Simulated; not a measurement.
**SiGeH (quartet): one geometry, many settings**

What do other methods and options give for SiGeH (quartet) at this geometry, and how long do they take?

Program: an electronic-structure code, Gaussian basis. Level of theory: the settings change from run to run. These are calculated values, not measurements.

16 further runs of the same task are left out: 5 that didn't finish, 11 set aside as unsound or not needed.

**1. What is computed**

The geometry is a PBE0/def2-TZVP stationary point (not a proven minimum) of the parent state, kept for this charge and spin. No spin-orbit coupling is included. The filled d shell of Ge may be among the frozen orbitals whatever the setting's name suggests; the logs give the count.

3 atoms, charge 0, spin multiplicity 4.

Atoms are counted from 1 here; the program's logs count them from 0.

Bond lengths: Si1–Ge2 2.296 Å, Si1–H3 1.673 Å, Ge2–H3 1.819 Å. Angles: Ge2–Si1–H3 51.7°, Si1–Ge2–H3 46.2°, Si1–H3–Ge2 82.1°.

**2. MP2 on ROHF/STO-3G**

File in.yaml:

```yaml
crystal:
  periodic: [false, false, false]
  atoms:
    - {symbol: Si, position_ang: [0.000000, -0.036792, 1.649022]}
    - {symbol: Ge, position_ang: [0.000000, -0.003695, -0.646339]}
    - {symbol: H, position_ang: [0.000000, 1.291472, 0.631435]}
basis:
  gaussian: {orbitals: STO-3G}
magnetization: {spin_polarized: false, initial_magnetization: 3}
correlation: {method: mp2, electrons: all}
scf: {lower_state_search: full}
output: {forces: true}
```

Command:

```
$ dft run in.yaml --threads 1 --pin off --events-out ev --progress --plain --max-ram 2393MiB
```

Standard output:

```text
Functional definition: HF
  name "HF"
  cite "Fock, Z. Phys. 61, 126 (1930) doi:10.1007/BF01340294"
  parent pbe
  exchange = exact_x
  correlation = 0
282 factors; integrals over basis functions are off by at most 1.3e-5 eV
mean field evaluation 1: about -63611.4142 eV, gradient 6.6e0 eV
mean field evaluation 2: about -63611.4301 eV, gradient 6.6e0 eV
mean field evaluation 4: about -63611.8806 eV, gradient 8.5e-1 eV
mean field evaluation 8: about -63611.9238 eV, gradient 6.7e-2 eV
mean field evaluation 16: about -63611.9240 eV, gradient 1.5e-3 eV
mean field evaluation 32: about -63612.9818 eV, gradient 3.9e-4 eV
mean field evaluation 64: about -63583.5877 eV, gradient 5.8e1 eV
mean field evaluation 96: about -63586.6867 eV, gradient 5.2e1 eV
mean field evaluation 128: about -63611.9239 eV, gradient 4.7e-2 eV
mean field evaluation 160: about -63611.9240 eV, gradient 3.0e-4 eV
mean field -63612.98045332 eV, -2337.7339132327 hartree, gradient 9.7e-6 eV, S^2 3.750000; 11 other end points of the search recorded, 0 dependent functions left out
mean field evaluation 192: about -63612.0058 eV, gradient 1.7e0 eV
mean field evaluation 224: about -63613.1076 eV, gradient 2.2e-1 eV
reference -63612.98045332 eV, -2337.7339132327 hartree; 25, 22 occupied and 3, 6 virtual orbitals, 282 factors
second order -1.28119537 eV of doubles, -0.05698730 eV of singles
the calculation of the forces begins
Total energy: -63614.31863599 eV, -2337.7830905389 hartree
Atom 0 at     0.000000    -0.036792     1.649022 Å, force     0.000000    -0.101535     0.594093 eV/Å
Atom 1 at     0.000000    -0.003695    -0.646339 Å, force     0.000000     0.415733    -0.119352 eV/Å
Atom 2 at     0.000000     1.291472     0.631435 Å, force    -0.000000    -0.314198    -0.474741 eV/Å
Dipole moment:    -0.000000     0.023745     0.099771 e Å
```

Run time: 1.5 s. Hardware: 1 thread of Arm Neoverse V1, shared host.

**3. CISD/STO-3G**

Edit in.yaml of step 2 so:

```diff
@@ -9,4 +9,2 @@
 magnetization: {spin_polarized: false, initial_magnetization: 3}
-correlation: {method: mp2, electrons: all}
-scf: {lower_state_search: full}
-output: {forces: true}
+correlation: {active_space: {ras: {orbitals: [22, 3, 3], electrons: 47, max_holes: 2, max_particles: 2}, fixed_orbitals: true}}
```

Launched as before.

Standard output:

```text
Functional definition: HF
  name "HF"
  cite "Fock, Z. Phys. 61, 126 (1930) doi:10.1007/BF01340294"
  parent pbe
  exchange = exact_x
  correlation = 0
282 factors; integrals over basis functions are off by at most 1.3e-5 eV
mean field evaluation 1: about -63611.4142 eV, gradient 6.6e0 eV
mean field evaluation 2: about -63611.4301 eV, gradient 6.6e0 eV
mean field evaluation 4: about -63611.8806 eV, gradient 8.5e-1 eV
mean field evaluation 8: about -63611.9238 eV, gradient 6.7e-2 eV
mean field evaluation 16: about -63611.9240 eV, gradient 1.5e-3 eV
mean field evaluation 32: about -63612.9818 eV, gradient 3.9e-4 eV
mean field -63612.98045332 eV, -2337.7339132327 hartree, gradient 9.7e-6 eV, S^2 3.750000; 6 other end points of the search recorded, 0 dependent functions left out
reference -63612.98045332 eV, -2337.7339132327 hartree; 25, 22 occupied and 3, 6 virtual orbitals, 282 factors
state -63614.78299860 eV, -2337.8001555500 hartree
Total energy: -63614.78299860 eV, -2337.8001555500 hartree
```

Run time: 1.2 s. Hardware: 1 thread of Arm Neoverse V1, shared host.

From the report: 30,818 determinants.

**4. MP2 on UHF/6-31G**

File in.yaml:

```yaml
crystal:
  periodic: [false, false, false]
  atoms:
    - {symbol: Si, position_ang: [0.000000, -0.036792, 1.649022]}
    - {symbol: Ge, position_ang: [0.000000, -0.003695, -0.646339]}
    - {symbol: H, position_ang: [0.000000, 1.291472, 0.631435]}
basis:
  gaussian: {orbitals: 6-31G}
magnetization: {spin_polarized: true, initial_magnetization: 3}
correlation: {method: mp2, electrons: outside_noble_gas}
```

Launched as before.

Standard output (excerpt; [...] marks lines left out):

```text
Functional definition: HF
  name "HF"
  cite "Fock, Z. Phys. 61, 126 (1930) doi:10.1007/BF01340294"
  parent pbe
[...]
422 factors; integrals over basis functions are off by at most 2.7e-4 eV
[...]
mean field -64337.99474533 eV, -2364.3776970315 hartree, gradient 2.5e-6 eV, S^2 3.780445; 6 other end points of the search recorded, 0 dependent functions left out
19 core orbitals not correlated: weight in the atoms' cores, before any rotation towards them, 0.999 or more for the frozen orbitals, at most 0.001 for the correlated occupied ones
reference -64337.99474533 eV, -2364.3776970315 hartree; 6, 3 occupied and 19, 22 virtual orbitals, 422 factors
second order -1.73066095 eV of doubles, -0.00000000 eV of singles
Total energy: -64339.72540627 eV, -2364.4412976484 hartree
```

It took 1.8 s on 1 thread of Arm Neoverse V1, shared host.

From the report: ⟨S²⟩ of the determinant 3.780 (pure quartet: 3.75).

**5. HF/cc-pVDZ**

File in.yaml:

```yaml
crystal:
  periodic: [false, false, false]
  atoms:
    - {symbol: Si, position_ang: [0.000000, -0.036792, 1.649022]}
    - {symbol: Ge, position_ang: [0.000000, -0.003695, -0.646339]}
    - {symbol: H, position_ang: [0.000000, 1.291472, 0.631435]}
basis:
  gaussian: {orbitals: cc-pVDZ}
magnetization: {spin_polarized: false, initial_magnetization: 3}
hamiltonian: {xc: hf}
accuracy: high
output: {orbitals: {seedname: orbitals}}
```

Same command.

Standard output:

```text
Functional definition: HF
  name "HF"
  cite "Fock, Z. Phys. 61, 126 (1930) doi:10.1007/BF01340294"
  parent pbe
  exchange = exact_x
  correlation = 0
1023 factors; integrals over basis functions are off by at most 4.4e-9 eV
mean field evaluation 1: about -64346.4817 eV, gradient 5.8e0 eV
mean field evaluation 2: about -64346.4921 eV, gradient 5.8e0 eV
mean field evaluation 4: about -64346.8622 eV, gradient 8.9e-1 eV
mean field evaluation 8: about -64346.8854 eV, gradient 4.0e-3 eV
mean field evaluation 16: about -64346.8854 eV, gradient 9.3e-3 eV
mean field evaluation 32: about -64346.8854 eV, gradient 1.6e-7 eV
mean field evaluation 64: about -64347.3754 eV, gradient 2.5e-1 eV
mean field evaluation 96: about -64346.8854 eV, gradient 8.0e-4 eV
mean field -64347.38478553 eV, -2364.7227746444 hartree, gradient 2.0e-8 eV, S^2 3.750000; 2 other end points of the search recorded, 0 dependent functions left out
reference -64347.38478553 eV, -2364.7227746444 hartree; 25, 22 occupied and 25, 28 virtual orbitals, 1023 factors
Total energy: -64347.38478553 eV, -2364.7227746444 hartree
```

It took 3 s on 1 thread of Arm Neoverse V1, shared host.

**6. CASSCF(3,4)/def2-SVP**

Edit in.yaml of step 5 so:

```diff
@@ -7,6 +7,4 @@
 basis:
-  gaussian: {orbitals: cc-pVDZ}
+  gaussian: {orbitals: def2-SVP}
 magnetization: {spin_polarized: false, initial_magnetization: 3}
-hamiltonian: {xc: hf}
-accuracy: high
-output: {orbitals: {seedname: orbitals}}
+correlation: {active_space: {window: {electrons: 3, orbitals: 4}}}
```

The command is unchanged.

Standard output:

```text
Functional definition: HF
  name "HF"
  cite "Fock, Z. Phys. 61, 126 (1930) doi:10.1007/BF01340294"
  parent pbe
  exchange = exact_x
  correlation = 0
535 factors; integrals over basis functions are off by at most 1.1e-3 eV
mean field evaluation 1: about -64337.5609 eV, gradient 5.9e0 eV
mean field evaluation 2: about -64337.5618 eV, gradient 5.9e0 eV
mean field evaluation 4: about -64337.9114 eV, gradient 1.1e0 eV
mean field evaluation 8: about -64337.9372 eV, gradient 9.8e-2 eV
mean field evaluation 16: about -64337.9378 eV, gradient 2.6e-3 eV
mean field evaluation 32: about -64338.4568 eV, gradient 1.5e-6 eV
mean field evaluation 64: about -64338.4000 eV, gradient 7.5e-1 eV
mean field -64338.45683249 eV, -2364.3946784217 hartree, gradient 1.7e-6 eV, S^2 3.750000; 8 other end points of the search recorded, 0 dependent functions left out
reference -64338.45683249 eV, -2364.3946784217 hartree; 25, 22 occupied and 30, 33 virtual orbitals, 535 factors
state -64338.45683249 eV, -2364.3946784217 hartree
Total energy: -64338.45683249 eV, -2364.3946784217 hartree
```

Wall time 3.6 s (1 thread of Arm Neoverse V1, shared host).

From the report: 4 determinants; active occupations 1.00, 1.00, 1.00, 0.00. With so small a space the active step adds no correlation: the energy is the mean field's.

**7. MRCISD+Q(relaxed)(5,4)/cc-pVDZ**

Edit in.yaml of step 6 so:

```diff
@@ -7,4 +7,5 @@
 basis:
-  gaussian: {orbitals: def2-SVP}
+  gaussian: {orbitals: cc-pVDZ, fitting: {mean_field: def2-universal-jkfit}}
 magnetization: {spin_polarized: false, initial_magnetization: 3}
-correlation: {active_space: {window: {electrons: 3, orbitals: 4}}}
+correlation: {method: fic_mrcisd_q_relaxed, electrons: outside_noble_gas, active_space: {window: {electrons: 5, orbitals: 4}, states: [{multiplicity: 4, weights: [1, 0.5, 1]}]}}
+scf: {lower_state_search: light}
```

Launched as before.

Standard output (excerpt; [...] marks lines left out):

```text
Functional definition: HF
  name "HF"
  cite "Fock, Z. Phys. 61, 126 (1930) doi:10.1007/BF01340294"
  parent pbe
[...]
412 factors; integrals over basis functions are off by at most 3.8e-1 eV
[...]
mean field -64347.38323377 eV, -2364.7227176182 hartree, gradient 7.6e-7 eV, S^2 3.750000; 6 other end points of the search recorded, 0 dependent functions left out
reference -64347.38323377 eV, -2364.7227176182 hartree; 25, 22 occupied and 25, 28 virtual orbitals, 412 factors
state -64347.29582806 eV, -2364.7195055177 hartree
state -64344.07818669 eV, -2364.6012593780 hartree
state -64343.50218741 eV, -2364.5800917951 hartree
contracted CI cycle   1: correlation 0.00000000 eV, 0.0000000000 hartree, residual 1.35e1 eV
contracted CI cycle   2: correlation -4.19395361 eV, -0.1541249525 hartree, residual 2.33e0 eV
[...]
contracted CI cycle  14: correlation -4.55242114 eV, -0.1672983913 hartree, residual 7.63e-4 eV
contracted CI cycle  15: correlation -4.55242117 eV, -0.1672983922 hartree, residual 3.32e-4 eV
contracted CI cycle  16: correlation -4.55242117 eV, -0.1672983924 hartree, residual 1.72e-4 eV
contracted CI cycle  17: correlation -4.55242117 eV, -0.1672983924 hartree, residual 1.17e-4 eV
contracted CI cycle  18: correlation -4.55242118 eV, -0.1672983925 hartree, residual 9.63e-5 eV
contracted CI cycle  19: correlation -4.55242118 eV, -0.1672983925 hartree, residual 8.59e-5 eV
contracted CI cycle  20: correlation -4.55242118 eV, -0.1672983925 hartree, residual 5.81e-5 eV
contracted CI cycle  21: correlation -4.55242118 eV, -0.1672983925 hartree, residual 2.62e-5 eV
contracted CI cycle  22: correlation -4.55242118 eV, -0.1672983925 hartree, residual 9.74e-6 eV
state -64343.50218741 eV, -2364.5800917951 hartree; corrected -64349.04422157 eV, -2364.7837577939 hartree
Total energy: -64350.33585071 eV, -2364.8312242895 hartree
```

Wall time 4.6 s (1 thread of Arm Neoverse V1, shared host).

From the report: 2 determinants; active occupations (of the averaged states) 1.40, 1.40, 1.20, 1.00.

**8. MRCISD+Q(relaxed)(7,5)/STO-3G**

File in.yaml:

```yaml
crystal:
  periodic: [false, false, false]
  atoms:
    - {symbol: Si, position_ang: [0.000000, -0.036792, 1.649022]}
    - {symbol: Ge, position_ang: [0.000000, -0.003695, -0.646339]}
    - {symbol: H, position_ang: [0.000000, 1.291472, 0.631435]}
basis:
  gaussian: {orbitals: STO-3G}
magnetization: {spin_polarized: false, initial_magnetization: 3}
correlation: {method: fic_mrcisd_q_relaxed, electrons: valence, active_space: {window: {electrons: 7, orbitals: 5}}}
```

The command is unchanged.

Standard output (excerpt; [...] marks lines left out):

```text
Functional definition: HF
  name "HF"
  cite "Fock, Z. Phys. 61, 126 (1930) doi:10.1007/BF01340294"
  parent pbe
[...]
282 factors; integrals over basis functions are off by at most 1.3e-5 eV
[...]
mean field -63612.98045332 eV, -2337.7339132327 hartree, gradient 9.7e-6 eV, S^2 3.750000; 6 other end points of the search recorded, 0 dependent functions left out
reference -63612.98045332 eV, -2337.7339132327 hartree; 25, 22 occupied and 3, 6 virtual orbitals, 282 factors
state -63612.98924023 eV, -2337.7342361457 hartree
contracted CI cycle   1: correlation -0.00000000 eV, -0.0000000000 hartree, residual 6.89e0 eV
contracted CI cycle   2: correlation -1.54192698 eV, -0.0566647712 hartree, residual 1.95e0 eV
contracted CI cycle   3: correlation -1.68038628 eV, -0.0617530567 hartree, residual 6.27e-1 eV
contracted CI cycle   4: correlation -1.69849654 eV, -0.0624185965 hartree, residual 2.64e-1 eV
contracted CI cycle   5: correlation -1.70220026 eV, -0.0625547058 hartree, residual 1.24e-1 eV
contracted CI cycle   6: correlation -1.70299067 eV, -0.0625837528 hartree, residual 7.07e-2 eV
contracted CI cycle   7: correlation -1.70314541 eV, -0.0625894394 hartree, residual 3.80e-2 eV
contracted CI cycle   8: correlation -1.70318075 eV, -0.0625907379 hartree, residual 1.30e-2 eV
contracted CI cycle   9: correlation -1.70318621 eV, -0.0625909386 hartree, residual 5.18e-3 eV
contracted CI cycle  10: correlation -1.70318708 eV, -0.0625909706 hartree, residual 2.22e-3 eV
contracted CI cycle  11: correlation -1.70318723 eV, -0.0625909762 hartree, residual 1.09e-3 eV
state -63612.98924023 eV, -2337.7342361457 hartree; corrected -63614.81660004 eV, -2337.8013903801 hartree
Total energy: -63614.81660004 eV, -2337.8013903801 hartree
```

Wall time 1.5 s (1 thread of Arm Neoverse V1, shared host).

From the report: 4 determinants; active occupations 2.00, 2.00, 1.00, 1.00, 1.00.

**9. CISD/cc-pVDZ**

File in.yaml:

```yaml
crystal:
  periodic: [false, false, false]
  atoms:
    - {symbol: Si, position_ang: [0.000000, -0.036792, 1.649022]}
    - {symbol: Ge, position_ang: [0.000000, -0.003695, -0.646339]}
    - {symbol: H, position_ang: [0.000000, 1.291472, 0.631435]}
basis:
  gaussian: {orbitals: cc-pVDZ}
magnetization: {spin_polarized: false, initial_magnetization: 3}
correlation: {active_space: {ras: {orbitals: [3, 3, 25], electrons: 9, max_holes: 2, max_particles: 2}, fixed_orbitals: true}}
scf: {lower_state_search: off}
output: {forces: true}
```

The command is unchanged.

Standard output (excerpt; [...] marks lines left out):

```text
Functional definition: HF
  name "HF"
  cite "Fock, Z. Phys. 61, 126 (1930) doi:10.1007/BF01340294"
  parent pbe
[...]
558 factors; integrals over basis functions are off by at most 1.3e-3 eV
[...]
mean field -64347.38469770 eV, -2364.7227714167 hartree, gradient 2.8e-6 eV, S^2 3.750000; 1 other end points of the search recorded, 0 dependent functions left out
reference -64347.38469770 eV, -2364.7227714167 hartree; 25, 22 occupied and 25, 28 virtual orbitals, 558 factors
state -64351.74192071 eV, -2364.8828964088 hartree
[...]
Total energy: -64351.74192071 eV, -2364.8828964088 hartree
Atom 0 at     0.000000    -0.036792     1.649022 Å, force    -0.000000    -0.110545     2.367456 eV/Å
Atom 1 at     0.000000    -0.003695    -0.646339 Å, force    -0.000000    -0.043744    -2.384260 eV/Å
Atom 2 at     0.000000     1.291472     0.631435 Å, force     0.000000     0.154289     0.016804 eV/Å
Dipole moment:    -0.000000     0.010894    -0.076813 e Å
Checks for a lower state left out: starts, cluster_reference, orbital_swaps, neighbouring_geometries, increment
```

Wall time 4 s (1 thread of Arm Neoverse V1, shared host).

From the report: 39,204 determinants.

**10. CCSD on ROHF/6-31G***

File in.yaml:

```yaml
crystal:
  periodic: [false, false, false]
  atoms:
    - {symbol: Si, position_ang: [0.000000, -0.036792, 1.649022]}
    - {symbol: Ge, position_ang: [0.000000, -0.003695, -0.646339]}
    - {symbol: H, position_ang: [0.000000, 1.291472, 0.631435]}
basis:
  gaussian: {orbitals: "6-31G*"}
magnetization: {spin_polarized: false, initial_magnetization: 3}
hamiltonian: {pseudopotentials: {relativity: none}}
correlation: {method: ccsd, electrons: outside_noble_gas}
```

Launched as before.

Standard output (excerpt; [...] marks lines left out):

```text
Functional definition: HF
  name "HF"
  cite "Fock, Z. Phys. 61, 126 (1930) doi:10.1007/BF01340294"
  parent pbe
[...]
507 factors; integrals over basis functions are off by at most 9.4e-4 eV
[...]
mean field -64339.91495462 eV, -2364.4482634215 hartree, gradient 1.0e-6 eV, S^2 3.750000; 10 other end points of the search recorded, 0 dependent functions left out
[...]
determinant -64339.91495462 eV, -2364.4482634215 hartree, with singles and doubles -64344.16783119 eV, -2364.6045537528 hartree
determinant -64339.34960880 eV, -2364.4274873458 hartree, with singles and doubles -64343.93530836 eV, -2364.5960086964 hartree
determinant -64336.74224233 eV, -2364.3316683954 hartree, with singles and doubles -64341.11937338 eV, -2364.4925249945 hartree
determinant -64336.58419590 eV, -2364.3258602962 hartree, with singles and doubles -64341.21880649 eV, -2364.4961790940 hartree
determinant -64336.43625375 eV, -2364.3204235226 hartree, with singles and doubles -64341.03062876 eV, -2364.4892636900 hartree
determinant -64339.91495462 eV, -2364.4482634215 hartree, with singles and doubles -64344.16794221 eV, -2364.6045578327 hartree
determinant -64339.34960880 eV, -2364.4274873458 hartree, with singles and doubles -64343.93535907 eV, -2364.5960105599 hartree
19 core orbitals not correlated: weight in the atoms' cores, before any rotation towards them, 1.000 or more for the frozen orbitals, at most 0.000 for the correlated occupied ones
reference -64339.91495462 eV, -2364.4482634215 hartree; 6, 3 occupied and 31, 34 virtual orbitals, 507 factors
second order -3.32436943 eV of doubles, -0.12111495 eV of singles
cycle   1  -4.25298534 eV  change    2.2e-6 eV  update   2.4e-6
Total energy: -64344.16793996 eV, -2364.6045577501 hartree
```

Run time: 8.5 s. Hardware: 1 thread of Arm Neoverse V1, shared host.

From the report: correlation -4.2530 eV; T1 0.025; largest double amplitude 0.05.

**11. The runs in one table**

Where basis and cores are those of an earlier UCCSDT(Q)/cc-pVDZ run (-64352.2546 eV), and the state is the same kind, the miss against it is given.

```csv
level,correlated,functions,energy (eV),from UCCSDT(Q) (meV),time
MP2 on ROHF/STO-3G,all,28,-63614.3186,,1.5 s
CISD/STO-3G,all,28,-63614.7830,,1.2 s
MP2 on UHF/6-31G,outside noble gas,44,-64339.7254,,1.8 s
HF/cc-pVDZ,,50,-64347.3848,4869.8,3 s
"CASSCF(3,4)/def2-SVP",,55,-64338.4568,,3.6 s
"MRCISD+Q(relaxed)(5,4)/cc-pVDZ (mean of several states)",outside noble gas,50,-64350.3359,,4.6 s
"MRCISD+Q(relaxed)(7,5)/STO-3G",valence,28,-63614.8166,,1.5 s
CISD/cc-pVDZ,outside noble gas,50,-64351.7419,512.7,4 s
CCSD on ROHF/6-31G*,outside noble gas,56,-64344.1679,,8.5 s
```

**12. Summary of results**

| quantity | value |
| --- | --- |
| runs | 9 |
| quickest | CISD/STO-3G, 1.2 s |
| slowest | CCSD on ROHF/6-31G*, 8.5 s |

Total energies in different bases, with other cores or another treatment of relativity can't be set against each other. CCSD on ROHF/6-31G* took 7 times as long as CISD/STO-3G; the jobs differ in more than the method. Hartree-Fock, CASSCF and CASCI lack dynamic correlation by design.
